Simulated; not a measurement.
# GeCl2: further runs on a relaxed guess, part 3 of 3

Aim: for this structure of GeCl2, compute bands, density of states and charges, tighten the relaxation, test it by its phonons and see how the gap depends on the functional.

DFT PBE+D3(BJ), scalar-relativistic, plane waves, PAW.

## Step 5: Phonons at the zone centre

input.yaml reads:

```yaml
crystal:
  lattice:
    - [3.8935670803, -3.3e-09, 0.0]
    - [-1.9467835373, 3.3719280045, 0.0]
    - [0.0, 0.0, 41.7503702898]
  atoms:
    - { symbol: Ge, position: [0.0, 0.0, 0.2036553075] }
    - { symbol: Ge, position: [0.3333333333, 0.6666666667, 0.3472380101] }
    - { symbol: Cl, position: [0.6666666667, 0.3333333333, 0.1679538002] }
    - { symbol: Cl, position: [0.3333333333, 0.6666666667, 0.2392364371] }
    - { symbol: Cl, position: [0.6666666667, 0.3333333333, 0.3829395174] }
    - { symbol: Cl, position: [0.0, 0.0, 0.3116568805] }
  periodic: [true, true, false]
basis:
  ecutwfc: 420
kpoints:
  mp_grid: { grid: [6, 6, 1] }
hamiltonian:
  xc: pbe
  dispersion: d3bj
scf:
  occupations: { method: fixed }
output:
  eigenvalues: true
phonons:
  method: dfpt
  eigenvectors: true
```

The run is started by

```sh
dft run input.yaml --threads 1 --pin off --max-ram 2048MiB --backend cpu --events-out ev --progress --plain --runs-dir out
```

The program printed:

```text
Warning: crystal.symmetry: narrowed to the stabiliser of the run's FFT grids — unitary ops 12 → 6. A phonons.method: dfpt run fills in the rows of the dynamical matrix that it does not solve by its symmetry operations, which is exact only for operations that map its FFT grids onto themselves: filled in by any other, the frequencies could depend on the order in which like atoms are typed, or, by more than the grids' own error, on where the crystal sits among the grids' points. Excluded: 6 operations. The run can therefore solve more perturbations, solve them on more k-points, or both, and cost more. What has been solved is averaged at the end over the group as it would stand without this narrowing, so modes that an excluded operation of that group ties stay degenerate at the zone centre, at a listed wavevector and on phonons.qmesh. The frequencies solved at two wavevectors that only an excluded operation relates can part slightly; on phonons.qmesh the dispersion is of the mean of their matrices. The dense grid has 27×27×288 points. For the translation: 6 operations, by (0.33333333, 0.66666667, 0.55089332) in fractions of the vectors along which the grid is laid, which is no whole number of grid spacings to 0.0001 of a spacing. Where that is a fraction whose denominator has no prime factor over 5 and divides a length that a grid can have (4096 at the most), another basis.ecutrho_ratio of 4 or more, another basis.ecutwfc, or accuracy: high, or medium where the input is at high, can give a grid that fits it (a half needs an even number of points, a quarter a multiple of four); the run can then solve fewer perturbations, or solve them on fewer k-points, but it stands on another grid, and a grid that fits is not thereby better converged. Where it is not, no grid fits. A small offset from such a fraction is changed by typing the atoms to more digits, or about another origin; another origin leaves a centring's translation as it is, and the part of a screw's or a glide's along its axis or plane. phonons.method: fd is no sure way round: it reduces its displacements by the same operations, its group is not narrowed and it draws no notice of that. dft run --dry-run shows the grid and draws this notice; the count of symmetry operations that it prints for the crystal is that of the run's own SCF. More: phonons.method in the input reference, under Limitations
Warning: RAYON_NUM_THREADS=1 ignored (pool sized by the plan → 1); use --threads N
Engine: dft, x86_64-unknown-linux-gnu
Pseudopotentials: kind: paw
Pseudopotential: Ge, paw, valence charge 14, recommended cutoff 420 eV (normal), Ge.paw
Pseudopotential: Cl, paw, valence charge 7, recommended cutoff 420 eV (normal), Cl.paw
Functional definition: PBE
  parameter kappa = 0.804
  parameter beta = 0.06672455060314922
  exchange = pbe_x(kappa = kappa, mu = beta*pi^2/3)
  correlation = pbe_c(beta = beta)
Crystal: 6 atoms, lattice volume = 548.133 Å³
Basis set: ecut = 420 eV, 10843 PW (Γ), exchange–correlation on 54×54×576 points (8 copies of the dense FFT grid, shifted against one another)
Bands: 34, of which v1, the nominal top of the filled ones, is band 28 counted from 1 (27 counted from 0)
Symmetry: 12 space group operations
k-points: 13 of 36 (irreducible under 2 space group operations, time reversal used)
Non-local potential: Ge, projectors of the file, l = 0: 2, l = 1: 2, l = 2: 3, l = 3: 1
Non-local potential: Cl, projectors of the file, l = 0: 2, l = 1: 2, l = 2: 2
PAW form: soft (Blöchl's): semilocal exchange-correlation on the pseudo side does not see the compensation charge
PAW one-centre angular grid: Ge, 590 points (default); XC on 64 Gauss nodes
PAW one-centre angular grid: Cl, 110 points (default); XC on 64 Gauss nodes
Initial density: superposition of atomic densities (neutral atoms: chi_scale 0, normalization atom), corrected by the library's trained network
Initial wavefunctions: pseudopotential atomic-orbital guess
Functional: x = pbe(κ = 0.804, μ = 0.2195149727645171), c = pbe(β = 0.06672455060314922)
SCF iter   1: F=—  HF=-12913.575321 eV  |F-HF|=—  |Δ(HF+E_count)|=         —  Δρ=7.60e-4  dr2=6.67e-3  ethr=1.77e-3  ⟨swp⟩=5.8  Hψ=1859  notcnv=0  defer=50
preconditioner: auto → Resta (q_TF=auto, 1.865 Å⁻¹)  ε∞=2.0  [insulator: Δε(μ)=2.677 eV  Ē_g=9.656 eV  n_scr=30 (ndim 8)  ℏωp=9.5 eV  f_vac=0.706  ε∞_Penn≈2.0  vacuum switching on, ρ_ref=6.8e-3 e/Å³]
SCF iter   2: F=—  HF=-12913.573199 eV  |F-HF|=—  |Δ(HF+E_count)|=   2.12e-3  Δρ=4.73e-4  dr2=2.91e-3  ethr=1.19e-5  ⟨swp⟩=3.5  Hψ=1091  notcnv=0  defer=51
SCF iter   3: F=—  HF=-12913.573132 eV  |F-HF|=—  |Δ(HF+E_count)|=   6.77e-5  Δρ=2.58e-4  dr2=1.10e-3  ethr=5.19e-6  ⟨swp⟩=3.2  Hψ=628  notcnv=0  defer=52
SCF iter   4: F=—  HF=-12913.573175 eV  |F-HF|=—  |Δ(HF+E_count)|=   4.38e-5  Δρ=1.05e-4  dr2=8.56e-5  ethr=1.96e-6  ⟨swp⟩=2.7  Hψ=692  notcnv=0  defer=51
SCF iter   5: F=—  HF=-12913.573219 eV  |F-HF|=—  |Δ(HF+E_count)|=   4.34e-5  Δρ=3.86e-5  dr2=8.90e-6  ethr=1.53e-7  ⟨swp⟩=2.8  Hψ=854  notcnv=0  defer=51
SCF iter   6: F=—  HF=-12913.573226 eV  |F-HF|=—  |Δ(HF+E_count)|=   6.87e-6  Δρ=7.67e-6  dr2=2.98e-7  ethr=1.59e-8  ⟨swp⟩=2.0  Hψ=780  notcnv=0  defer=51
SCF iter   7: F=—  HF=-12913.573355 eV  |F-HF|=—  |Δ(HF+E_count)|=   1.29e-4  Δρ=2.28e-6  dr2=6.49e-8  ethr=5.33e-10  ⟨swp⟩=3.2  Hψ=925  notcnv=0  defer=50
SCF iter   8: F=—  HF=-12913.573355 eV  |F-HF|=—  |Δ(HF+E_count)|=   2.56e-8  Δρ=7.63e-7  dr2=2.37e-9  ethr=1.16e-10  ⟨swp⟩=3.1  Hψ=867  notcnv=0  defer=50
SCF iter   9: F=—  HF=-12913.573355 eV  |F-HF|=—  |Δ(HF+E_count)|=   1.65e-8  Δρ=3.12e-7  dr2=3.39e-10  ethr=4.23e-12  ⟨swp⟩=2.8  Hψ=892  notcnv=0  defer=50
SCF iter  10: F=-12913.573355 eV  HF=-12913.573355 eV  |F-HF|=2.55e-11  |Δ(HF+E_count)|=  4.91e-11  Δρ=5.70e-8  dr2=1.65e-11  ethr=1.00e-12  ⟨swp⟩=20.6  Hψ=3751  notcnv=0
WARN: dispersion: an atom stands within reach of a switch of its C6 between two reference coordination numbers of its element: through that C6 alone, e_disp changes by 0.025 eV or more while the distances to its neighbours run over a stretch of 0.05 Å that contains this geometry (sites counted from 0 in the run's list of atoms or, in a supercell that it derives, in that cell's: here a list of 6) — site 0 (Ge): coordination number 3.797 (about 3.35 to 4.25 with every neighbour 0.05 Å farther or nearer), switch near 3.408 between the references 3.897 (weight 0.95) and 2.919 (weight 0.05), e_disp changing by some 0.03 eV; site 1 (Ge): coordination number 3.797 (about 3.35 to 4.25 with every neighbour 0.05 Å farther or nearer), switch near 3.408 between the references 3.897 (weight 0.95) and 2.919 (weight 0.05), e_disp changing by some 0.03 eV; some 0.06 eV in sum. This is how the published method behaves, and the energy and the forces stay consistent. Where you compare this geometry's total energy with another's, compare their components.e_disp too, and, where the geometries are yours to choose, keep both on one side of the switch, which a site's coordination number tells: a relaxation that ends in reach of it can search the other side under relax.adjacent_minimum: search, except where no move that the cell, the constraints and the symmetry allow carries the atom there
SCF 1 converged in 10 iterations: F = -12913.573355 eV  dr2 = 1.65e-11
DFPT response loops at Γ: preconditioner auto → none (the input reference at scf.mixing.eps_inf says where Resta's filter doesn't serve); β = 0.50; Broyden in place of MSR1
the run's response loops start from zero, take more passes and end by a threshold: the memory limit or budget leaves too little room for the subspace of the ground state's own states beside the solves, or none could be made (phonons.method)
```

Wall time 3.2 min (1 thread of Intel Xeon 6975P-C (Granite Rapids), shared host).

It was stopped at the time limit.

## Step 6: Level of theory: r2SCAN

input.yaml reads:

```yaml
crystal:
  lattice:
    - [3.8915638131, -3.3e-09, 0.0]
    - [-1.9457819037, 3.3701931242, 0.0]
    - [0.0, 0.0, 41.7503702898]
  atoms:
    - { symbol: Ge, position: [0.0, 0.0, 0.2037322733] }
    - { symbol: Ge, position: [0.3333333333, 0.6666666667, 0.3471610443] }
    - { symbol: Cl, position: [0.6666666667, 0.3333333333, 0.1679935737] }
    - { symbol: Cl, position: [0.3333333333, 0.6666666667, 0.2393553882] }
    - { symbol: Cl, position: [0.6666666667, 0.3333333333, 0.3828997439] }
    - { symbol: Cl, position: [0.0, 0.0, 0.3115379294] }
  periodic: [true, true, false]
basis:
  ecutwfc: 500
kpoints:
  mp_grid: { grid: [6, 6, 1] }
  band_path:
    path:
      - [0.0, 0.0, 0.0]
      - [0.5, 0.0, 0.0]
      - [0.33333333, 0.33333333, 0.0]
      - [0.0, 0.0, 0.0]
    npoints: 14
hamiltonian:
  xc: r2scan
scf:
  occupations: { method: gaussian, width: 0.02 }
  n_extra_bands: 15
output:
  forces: true
  stress: true
  eigenvalues: true
  populations: true
  dos: { projected: true, de: 0.02, nscf_kmesh: { grid: [9, 9, 1] } }
  bader: true
  write_density: true
  write_potential: true
  elf: true
  volumetric_format: npy
```

The run is started by

```sh
dft run input.yaml --threads 1 --pin off --max-ram 2048MiB --backend cpu --events-out ev --progress --plain --runs-dir out
```

The program printed:

```text
Warning: RAYON_NUM_THREADS=1 ignored (pool sized by the plan → 1); use --threads N
scf.n_extra_bands = 15 over 28 filled bands (N_el = 56.0): the run solves 43 bands
[... 2 set-up lines as earlier in the session ...]
Pseudopotential: Ge, paw, valence charge 14, recommended cutoff 500 eV (meta_gga), Ge.paw
Pseudopotential: Cl, paw, valence charge 7, recommended cutoff 500 eV (meta_gga), Cl.paw
Functional definition: r2SCAN
  parameter k0 = 0.174
  parameter k1 = 0.065
  parameter a1 = 4.9479
  exchange = r2scan_x(k0 = k0, k1 = k1, a1 = a1)
  correlation = r2scan_c
Crystal: 6 atoms, lattice volume = 547.570 Å³
Basis set: ecut = 500 eV, 13827 PW (Γ), exchange–correlation on 120×120×1280 points (64 copies of the dense FFT grid, shifted against one another)
Bands: 43, of which v1, the nominal top of the filled ones, is band 28 counted from 1 (27 counted from 0)
[... 2 set-up lines as earlier in the session ...]
k-points: 7 of 36
[... 3 set-up lines as earlier in the session ...]
PAW frozen core: Ge, regenerated for the run's functional (the file was generated under x = pbe(κ = 0.804, μ = 0.2195149727645171), c = pbe(β = 0.06672455060314922))
PAW frozen core: Cl, regenerated for the run's functional (the file was generated under x = pbe(κ = 0.804, μ = 0.2195149727645171), c = pbe(β = 0.06672455060314922))
PAW one-centre angular grid: Ge, 590 points (default); XC on 160 Gauss nodes
PAW one-centre angular grid: Cl, 302 points (default); XC on 160 Gauss nodes
[... 2 set-up lines as earlier in the session ...]
Functional: x = r2scan, c = r2scan; τ floored in thin density (d = 2e-4 eV/Å³)
SCF iter   1: F=—  HF=-12944.660032 eV  |F-HF|=—  |Δ(HF+E_count)|=         —  Δρ=2.44e-3  dr2=2.02e-2  dr2_τ=1.09e-2  ethr=1.77e-3  ⟨swp⟩=11.1  Hψ=1900  notcnv=0  defer=19
preconditioner: auto → Resta (q_TF=auto, 1.866 Å⁻¹)  ε∞=1.5  [insulator: Δε(μ)=2.945 eV  Ē_g=12.991 eV  σ=0.020 eV  W_gap=1.00  n_scr=30 (ndim 8)  ℏωp=9.5 eV  f_vac=0.706  D(μ)=0.00/eV (n_scr^D=0)  ε∞_Penn≈1.5  vacuum switching on, ρ_ref=1.2e-2 e/Å³]
SCF iter   2: F=—  HF=-12944.682533 eV  |F-HF|=—  |Δ(HF+E_count)|=   2.25e-2  Δρ=1.16e-3  dr2=9.14e-3  dr2_τ=2.56e-4  ethr=3.61e-5  ⟨swp⟩=3.1  Hψ=655  notcnv=0  defer=61
SCF iter   3: F=—  HF=-12944.683718 eV  |F-HF|=—  |Δ(HF+E_count)|=   1.18e-3  Δρ=6.98e-4  dr2=8.11e-3  dr2_τ=2.38e-4  ethr=1.63e-5  ⟨swp⟩=3.6  Hψ=452  notcnv=0  defer=61
SCF iter   4: F=—  HF=-12944.683045 eV  |F-HF|=—  |Δ(HF+E_count)|=   6.72e-4  Δρ=3.06e-4  dr2=5.99e-4  dr2_τ=2.43e-5  ethr=1.45e-5  ⟨swp⟩=2.4  Hψ=332  notcnv=0  defer=61
SCF iter   5: F=—  HF=-12944.683206 eV  |F-HF|=—  |Δ(HF+E_count)|=   1.61e-4  Δρ=6.43e-5  dr2=3.28e-5  dr2_τ=1.09e-6  ethr=1.07e-6  ⟨swp⟩=2.4  Hψ=358  notcnv=0  defer=61
SCF iter   6: F=—  HF=-12944.683006 eV  |F-HF|=—  |Δ(HF+E_count)|=   2.00e-4  Δρ=2.16e-5  dr2=2.50e-6  dr2_τ=1.79e-7  ethr=5.86e-8  ⟨swp⟩=3.0  Hψ=487  notcnv=0  defer=61
SCF iter   7: F=-12944.683010 eV  HF=-12944.683010 eV  |F-HF|=1.30e-7  |Δ(HF+E_count)|=   3.94e-6  Δρ=4.24e-6  dr2=8.29e-8  dr2_τ=9.68e-9  ethr=1.79e-10  ⟨swp⟩=27.3  Hψ=3334  notcnv=0
SCF 1 converged in 7 iterations: F = -12944.683010 eV  dr2 = 8.29e-8
NSCF: frozen V_eff on 43 k-points
NSCF: frozen V_eff on 12 k-points
```

Run time: 71 s. Hardware: 1 thread of Intel Xeon 6975P-C (Granite Rapids), shared host.

The run hit its time limit, so its numbers aren't used.

## Step 7: Summary of results

This closing draws on all 3 parts.

| quantity | value |
| --- | --- |
| gap | 2.65 eV, indirect on the path |
| Bader charges | Ge +1.14, Cl -0.57 e |

In words: It has a gap of 2.65 eV, with the valence top between K and Γ and the conduction bottom at Γ on the path. Of the projected weight, the top eV of the valence band is Cl 3p (73 %), and the lowest eV of the conduction band Ge 4p (80 %). Bader charges of up to 1.1 e point to polar bonding. The log warns that the dispersion term switches its coefficients with the atoms' coordination near these geometries, so kinks or extra dips may come from it and not from the bonding.
